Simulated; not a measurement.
# C2H8ClNSi2 (singlet): geometry optimisation

Aim: relax a generated start of C2H8ClNSi2 (singlet) and see which bonds hold.

Program: an electronic-structure code, Gaussian basis. Level of theory: RKS PBE0/def2-SVP. These are calculated values, not measurements.

12 further runs of the same task are left out: 3 that didn't finish, 9 set aside as unsound or not needed.

**1. The system as given**

14 atoms, charge 0, spin multiplicity 1.

Atoms are counted from 1 here; the program's logs count them from 0.

Bond lengths: C1–C2 1.325 Å, C1–H7 1.080 Å, C1–H8 1.110 Å, C2–Si3 1.813 Å, C2–H9 1.040 Å, Si3–N4 1.710 Å, Si3–H10 1.440 Å, Si3–H11 1.506 Å, N4–Si5 1.625 Å, N4–H12 1.052 Å, Si5–Cl6 2.071 Å, Si5–H13 1.423 Å, Si5–H14 1.450 Å. Angles: C2–C1–H7 120.7°, C2–C1–H8 121.5°, H7–C1–H8 117.1°, C1–C2–Si3 126.7°, C1–C2–H9 119.0°, Si3–C2–H9 114.2°, C2–Si3–N4 111.5°, C2–Si3–H10 110.5°, C2–Si3–H11 109.5°, N4–Si3–H10 108.6°, N4–Si3–H11 105.8°, H10–Si3–H11 110.8°, Si3–N4–Si5 112.0°, Si3–N4–H12 105.8°, Si5–N4–H12 110.4°, N4–Si5–Cl6 108.2°, N4–Si5–H13 109.5°, N4–Si5–H14 110.6° and more.

The start is a generated structure. Sticks and bond lists go by distance. 

**2. The run**

Input file in.yaml:

```yaml
crystal:
  periodic: [false, false, false]
  atoms:
    - {symbol: C, position_ang: [-1.886200, -1.431300, 1.204700]}
    - {symbol: C, position_ang: [-1.322900, -1.517700, 0.008400]}
    - {symbol: Si, position_ang: [0.174900, -0.661400, -0.548800]}
    - {symbol: N, position_ang: [0.352900, 0.856400, 0.218900]}
    - {symbol: Si, position_ang: [1.661100, 1.658500, -0.315400]}
    - {symbol: Cl, position_ang: [1.638400, 3.556000, 0.514100]}
    - {symbol: H, position_ang: [-2.812800, -1.943600, 1.415600]}
    - {symbol: H, position_ang: [-1.521200, -0.711300, 1.967000]}
    - {symbol: H, position_ang: [-1.727700, -2.170300, -0.693200]}
    - {symbol: H, position_ang: [0.137400, -0.452800, -1.973400]}
    - {symbol: H, position_ang: [1.387900, -1.463600, -0.156200]}
    - {symbol: H, position_ang: [-0.523400, 1.394500, -0.005100]}
    - {symbol: H, position_ang: [2.838900, 1.003900, 0.142200]}
    - {symbol: H, position_ang: [1.589800, 1.853300, -1.750000]}
basis:
  gaussian: {orbitals: def2-SVP}
hamiltonian: {xc: pbe0}
relax: {f_tol: 0.01, max_steps: 150}
```

Started as:

```console
$ dft run in.yaml --threads 1 --pin off --events-out ev --progress --plain --max-ram 24576MiB --backend cuda --devices 0, --max-vram 18GiB
```

What it wrote:

```text
Functional definition: PBE0
  name "PBE0"
  cite "Adamo & Barone, J. Chem. Phys. 110, 6158 (1999) doi:10.1063/1.478522"
  cite "Perdew, Burke & Ernzerhof, Phys. Rev. Lett. 77, 3865 (1996) doi:10.1103/PhysRevLett.77.3865"
  parent pbe
  parameter a = 0.25
  parameter kappa = 0.804
  parameter beta = 0.06672455060314922
  exchange = (1 - a)*pbe_x(kappa = kappa, mu = beta*pi^2/3) + a*exact_x
  correlation = pbe_c(beta = beta)
1445 factors; integrals over basis functions are off by at most 6.2e-4 eV
mean field evaluation 1: about -31938.6171 eV, gradient 6.0e1 eV
mean field evaluation 2: about -31932.4336 eV, gradient 7.8e1 eV
mean field evaluation 4: about -31946.6173 eV, gradient 3.4e0 eV
mean field evaluation 8: about -31946.6603 eV, gradient 3.1e-1 eV
mean field evaluation 16: about -31946.6605 eV, gradient 3.0e-5 eV
mean field -31946.66054818 eV, -1174.0181209215 hartree, gradient 3.0e-5 eV, S^2 0.000000; 0 other end points of the search recorded, 0 dependent functions left out
the calculation of the forces begins
reference -31946.66057976 eV, -1174.0181220820 hartree; 36, 36 occupied and 100, 100 virtual orbitals, 1445 factors
relax step   1: F+E_penalty+E_count = -31946.66054818 eV  Δ(F+E_penalty+E_count) = +0.000e0 eV  max|allowed force component| = 3.976e0 eV/Å  Δτ_max = 0.0000 Å  (27 SCF iters, accepted)
these checks for a lower state are left out or cut short: starts, cluster_reference, orbital_swaps, neighbouring_geometries, increment
1445 factors; integrals over basis functions are off by at most 7.0e-4 eV
mean field -31947.14250006 eV, -1174.0358323262 hartree, gradient 8.9e-6 eV, S^2 0.000000; 0 other end points of the search recorded, 0 dependent functions left out
the calculation of the forces begins
reference -31947.14253250 eV, -1174.0358335184 hartree; 36, 36 occupied and 100, 100 virtual orbitals, 1445 factors
relax step   2: F+E_penalty+E_count = -31947.14250006 eV  Δ(F+E_penalty+E_count) = -4.820e-1 eV  max|allowed force component| = 1.663e0 eV/Å  Δτ_max = 0.1948 Å  (30 SCF iters, accepted)
these checks for a lower state are left out or cut short: starts, cluster_reference, orbital_swaps, neighbouring_geometries, increment
1445 factors; integrals over basis functions are off by at most 7.2e-4 eV
mean field -31947.30450331 eV, -1174.0417858360 hartree, gradient 1.9e-5 eV, S^2 0.000000; 0 other end points of the search recorded, 0 dependent functions left out
the calculation of the forces begins
reference -31947.30453595 eV, -1174.0417870353 hartree; 36, 36 occupied and 100, 100 virtual orbitals, 1445 factors
relax step   3: F+E_penalty+E_count = -31947.30450331 eV  Δ(F+E_penalty+E_count) = -1.620e-1 eV  max|allowed force component| = 1.189e0 eV/Å  Δτ_max = 0.1267 Å  (29 SCF iters, accepted)
[... from here on, the SCF cycles and remarks between the steps are left out ...]
relax step   4: F+E_penalty+E_count = -31947.42577927 eV  Δ(F+E_penalty+E_count) = -1.213e-1 eV  max|allowed force component| = 3.324e-1 eV/Å  Δτ_max = 0.1999 Å  (30 SCF iters, accepted)
relax step   5: F+E_penalty+E_count = -31947.46719903 eV  Δ(F+E_penalty+E_count) = -4.142e-2 eV  max|allowed force component| = 2.641e-1 eV/Å  Δτ_max = 0.2000 Å  (29 SCF iters, accepted)
relax step   6: F+E_penalty+E_count = -31947.49004533 eV  Δ(F+E_penalty+E_count) = -2.285e-2 eV  max|allowed force component| = 2.351e-1 eV/Å  Δτ_max = 0.1687 Å  (28 SCF iters, accepted)
relax step   7: F+E_penalty+E_count = -31947.50536510 eV  Δ(F+E_penalty+E_count) = -1.532e-2 eV  max|allowed force component| = 5.140e-1 eV/Å  Δτ_max = 0.1550 Å  (28 SCF iters, accepted)
relax step   8: F+E_penalty+E_count = -31947.53472734 eV  Δ(F+E_penalty+E_count) = -2.936e-2 eV  max|allowed force component| = 9.707e-2 eV/Å  Δτ_max = 0.1938 Å  (29 SCF iters, accepted)
relax step   9: F+E_penalty+E_count = -31947.55117345 eV  Δ(F+E_penalty+E_count) = -1.645e-2 eV  max|allowed force component| = 2.328e-1 eV/Å  Δτ_max = 0.1951 Å  (29 SCF iters, accepted)
relax step  10: F+E_penalty+E_count = -31947.55155100 eV  Δ(F+E_penalty+E_count) = -3.775e-4 eV  max|allowed force component| = 4.465e-1 eV/Å  Δτ_max = 0.1950 Å  (28 SCF iters, accepted)
relax step  11: F+E_penalty+E_count = -31947.57433904 eV  Δ(F+E_penalty+E_count) = -2.279e-2 eV  max|allowed force component| = 3.255e-1 eV/Å  Δτ_max = 0.1408 Å  (28 SCF iters, accepted)
relax step  12: F+E_penalty+E_count = -31947.56561150 eV  Δ(F+E_penalty+E_count) = +8.728e-3 eV  max|allowed force component| = 3.316e-1 eV/Å  Δτ_max = 0.1998 Å  (30 SCF iters, rejected (line search))
relax step  13: F+E_penalty+E_count = -31947.59489169 eV  Δ(F+E_penalty+E_count) = -2.055e-2 eV  max|allowed force component| = 8.536e-2 eV/Å  Δτ_max = 0.0969 Å  (29 SCF iters, accepted)
relax step  14: F+E_penalty+E_count = -31947.60256385 eV  Δ(F+E_penalty+E_count) = -7.672e-3 eV  max|allowed force component| = 5.847e-2 eV/Å  Δτ_max = 0.0958 Å  (29 SCF iters, accepted)
relax step  15: F+E_penalty+E_count = -31947.61214881 eV  Δ(F+E_penalty+E_count) = -9.585e-3 eV  max|allowed force component| = 1.148e-1 eV/Å  Δτ_max = 0.1463 Å  (28 SCF iters, accepted)
relax step  16: F+E_penalty+E_count = -31947.62067836 eV  Δ(F+E_penalty+E_count) = -8.530e-3 eV  max|allowed force component| = 1.950e-1 eV/Å  Δτ_max = 0.1948 Å  (28 SCF iters, accepted)
relax step  17: F+E_penalty+E_count = -31947.62072940 eV  Δ(F+E_penalty+E_count) = -5.104e-5 eV  max|allowed force component| = 2.002e-1 eV/Å  Δτ_max = 0.0633 Å  (29 SCF iters, accepted)
relax step  18: F+E_penalty+E_count = -31947.62699834 eV  Δ(F+E_penalty+E_count) = -6.269e-3 eV  max|allowed force component| = 1.479e-1 eV/Å  Δτ_max = 0.1152 Å  (29 SCF iters, accepted)
relax step  19: F+E_penalty+E_count = -31947.62451378 eV  Δ(F+E_penalty+E_count) = +2.485e-3 eV  max|allowed force component| = 1.721e-1 eV/Å  Δτ_max = 0.0623 Å  (29 SCF iters, rejected (line search))
relax step  20: F+E_penalty+E_count = -31947.62967561 eV  Δ(F+E_penalty+E_count) = -2.677e-3 eV  max|allowed force component| = 5.585e-2 eV/Å  Δτ_max = 0.0311 Å  (30 SCF iters, accepted)
relax step  21: F+E_penalty+E_count = -31947.63026043 eV  Δ(F+E_penalty+E_count) = -5.848e-4 eV  max|allowed force component| = 2.122e-2 eV/Å  Δτ_max = 0.0286 Å  (30 SCF iters, accepted)
relax step  22: F+E_penalty+E_count = -31947.63032614 eV  Δ(F+E_penalty+E_count) = -6.571e-5 eV  max|allowed force component| = 6.320e-2 eV/Å  Δτ_max = 0.0090 Å  (24 SCF iters, accepted)
these checks for a lower state are left out or cut short: starts, cluster_reference, orbital_swaps, neighbouring_geometries, increment
1445 factors; integrals over basis functions are off by at most 5.4e-4 eV
mean field -31947.63049765 eV, -1174.0537659068 hartree, gradient 2.0e-5 eV, S^2 0.000000; 0 other end points of the search recorded, 0 dependent functions left out
the calculation of the forces begins
reference -31947.63052936 eV, -1174.0537670721 hartree; 36, 36 occupied and 100, 100 virtual orbitals, 1445 factors
relax step  23: F+E_penalty+E_count = -31947.63049765 eV  Δ(F+E_penalty+E_count) = -1.715e-4 eV  max|allowed force component| = 8.812e-3 eV/Å  Δτ_max = 0.0136 Å  (24 SCF iters, accepted)
1445 factors; integrals over basis functions are off by at most 5.4e-4 eV
mean field -31947.63049765 eV, -1174.0537659068 hartree, gradient 2.0e-5 eV, S^2 0.000000; 1 other end points of the search recorded, 0 dependent functions left out
the calculation of the forces begins
reference -31947.63052936 eV, -1174.0537670721 hartree; 36, 36 occupied and 100, 100 virtual orbitals, 1445 factors
Total energy: -31947.63052936 eV, -1174.0537670721 hartree
Atom 0 at    -1.648923    -0.831530     1.267046 Å, force    -0.000104     0.002403     0.005429 eV/Å
Atom 1 at    -1.170373    -1.579566     0.265780 Å, force     0.001758    -0.008293    -0.006593 eV/Å
Atom 2 at     0.097732    -0.962302    -0.960516 Å, force     0.008812     0.004850     0.004580 eV/Å
Atom 3 at     0.307082     0.775793    -0.870288 Å, force    -0.003753    -0.003718    -0.001121 eV/Å
Atom 4 at     1.527236     1.692902    -0.073695 Å, force     0.001034    -0.002117     0.002984 eV/Å
Atom 5 at     0.961189     2.280588     1.846886 Å, force    -0.000846    -0.000489    -0.000642 eV/Å
Atom 6 at    -2.390269    -1.214984     1.977209 Å, force    -0.000392    -0.004624     0.002390 eV/Å
Atom 7 at    -1.310225     0.198416     1.428998 Å, force    -0.000522     0.005879    -0.004588 eV/Å
Atom 8 at    -1.540860    -2.609028     0.161508 Å, force    -0.002956     0.001575    -0.000269 eV/Å
Atom 9 at    -0.334581    -1.335693    -2.343365 Å, force    -0.004109    -0.000908     0.002025 eV/Å
Atom 10 at     1.438282    -1.567968    -0.697425 Å, force     0.000696     0.000114    -0.000410 eV/Å
Atom 11 at    -0.478218     1.319078    -1.223824 Å, force     0.001168     0.004727    -0.001798 eV/Å
Atom 12 at     2.741180     0.848961     0.064775 Å, force    -0.001808    -0.000343    -0.001358 eV/Å
Atom 13 at     1.787850     2.955934    -0.814288 Å, force     0.001024     0.000944    -0.000628 eV/Å
Dipole moment:    -0.184188    -0.075255    -0.264109 e Å
```

Run time: 74 s. Hardware: 1 × NVIDIA H100 80GB HBM3 with 1 thread of AMD EPYC 7R13 (Zen 3), shared host; peak host memory 0.85 GiB.

Relaxation path: (the energy doesn't fall at every step)

```
step  energy from step 1 (eV)  largest force component (eV/Å)
   1                   0.0000                          3.9762
   2                  -0.4820                          1.6635
   3                  -0.6440                          1.1894
   4                  -0.7652                          0.3323
   5                  -0.8067                          0.2641
   6                  -0.8295                          0.2351
   7                  -0.8448                          0.5140
   8                  -0.8742                          0.0971
   9                  -0.8906                          0.2328
  10                  -0.8910                          0.4465
  11                  -0.9138                          0.3255
  12                  -0.9051                          0.3316
  13                  -0.9343                          0.0854
  14                  -0.9420                          0.0585
  15                  -0.9516                          0.1148
  16                  -0.9601                          0.1950
  17                  -0.9602                          0.2002
  18                  -0.9664                          0.1479
  19                  -0.9640                          0.1721
  20                  -0.9691                          0.0559
  21                  -0.9697                          0.0212
  22                  -0.9698                          0.0632
  23                  -0.9699                          0.0088
```

Distances of close pairs at the start and the end, largest changes first:

```
   bond  before (Å)  after (Å)  change (Å)
 N4–Si5       1.625      1.722      +0.097
Si5–H13       1.423      1.485      +0.062
  C2–H9       1.040      1.099      +0.059
Si3–H10       1.440      1.496      +0.056
 C2–Si3       1.813      1.869      +0.056
 Si3–N4       1.710      1.753      +0.043
Si5–H14       1.450      1.487      +0.038
 N4–H12       1.052      1.018      -0.034
```

Mulliken charges at the end point, from the report:

C1 -0.07; C2 -0.30; Si3 0.58; N4 -0.57; Si5 0.59; Cl6 -0.29; H7 0.06; H8 0.05; H9 0.06; H10 -0.08; H11 -0.08; H12 0.18; H13 -0.07; H14 -0.07

At the end: Bond lengths: C1–C2 1.338 Å, C1–H7 1.096 Å, C1–H8 1.096 Å, C2–Si3 1.869 Å, C2–H9 1.099 Å, Si3–N4 1.753 Å, Si3–H10 1.496 Å, Si3–H11 1.494 Å, N4–Si5 1.722 Å, N4–H12 1.018 Å, Si5–Cl6 2.087 Å, Si5–H13 1.485 Å, Si5–H14 1.487 Å. Angles: C2–C1–H7 122.1°, C2–C1–H8 121.7°, H7–C1–H8 116.2°, C1–C2–Si3 123.3°, C1–C2–H9 118.3°, Si3–C2–H9 118.4°, C2–Si3–N4 112.0°, C2–Si3–H10 109.1°, C2–Si3–H11 111.1°, N4–Si3–H10 109.2°, N4–Si3–H11 106.6°, H10–Si3–H11 108.7°, Si3–N4–Si5 129.5°, Si3–N4–H12 114.8°, Si5–N4–H12 115.0°, N4–Si5–Cl6 112.6°, N4–Si5–H13 108.6°, N4–Si5–H14 110.3° and more.

**3. What came out**

```
                  quantity           value
                     steps              23
             energy gained        0.970 eV
shift from the start (rms)         1.005 Å
              total energy  -31947.6305 eV
             dipole moment          1.59 D
```

What this shows: The bonds of the start are those of the end. N4–Si5 went from 1.625 to 1.722 Å. No vibrations were run, so this is a stationary point, not a proven minimum, and this spin need not be the ground state's.
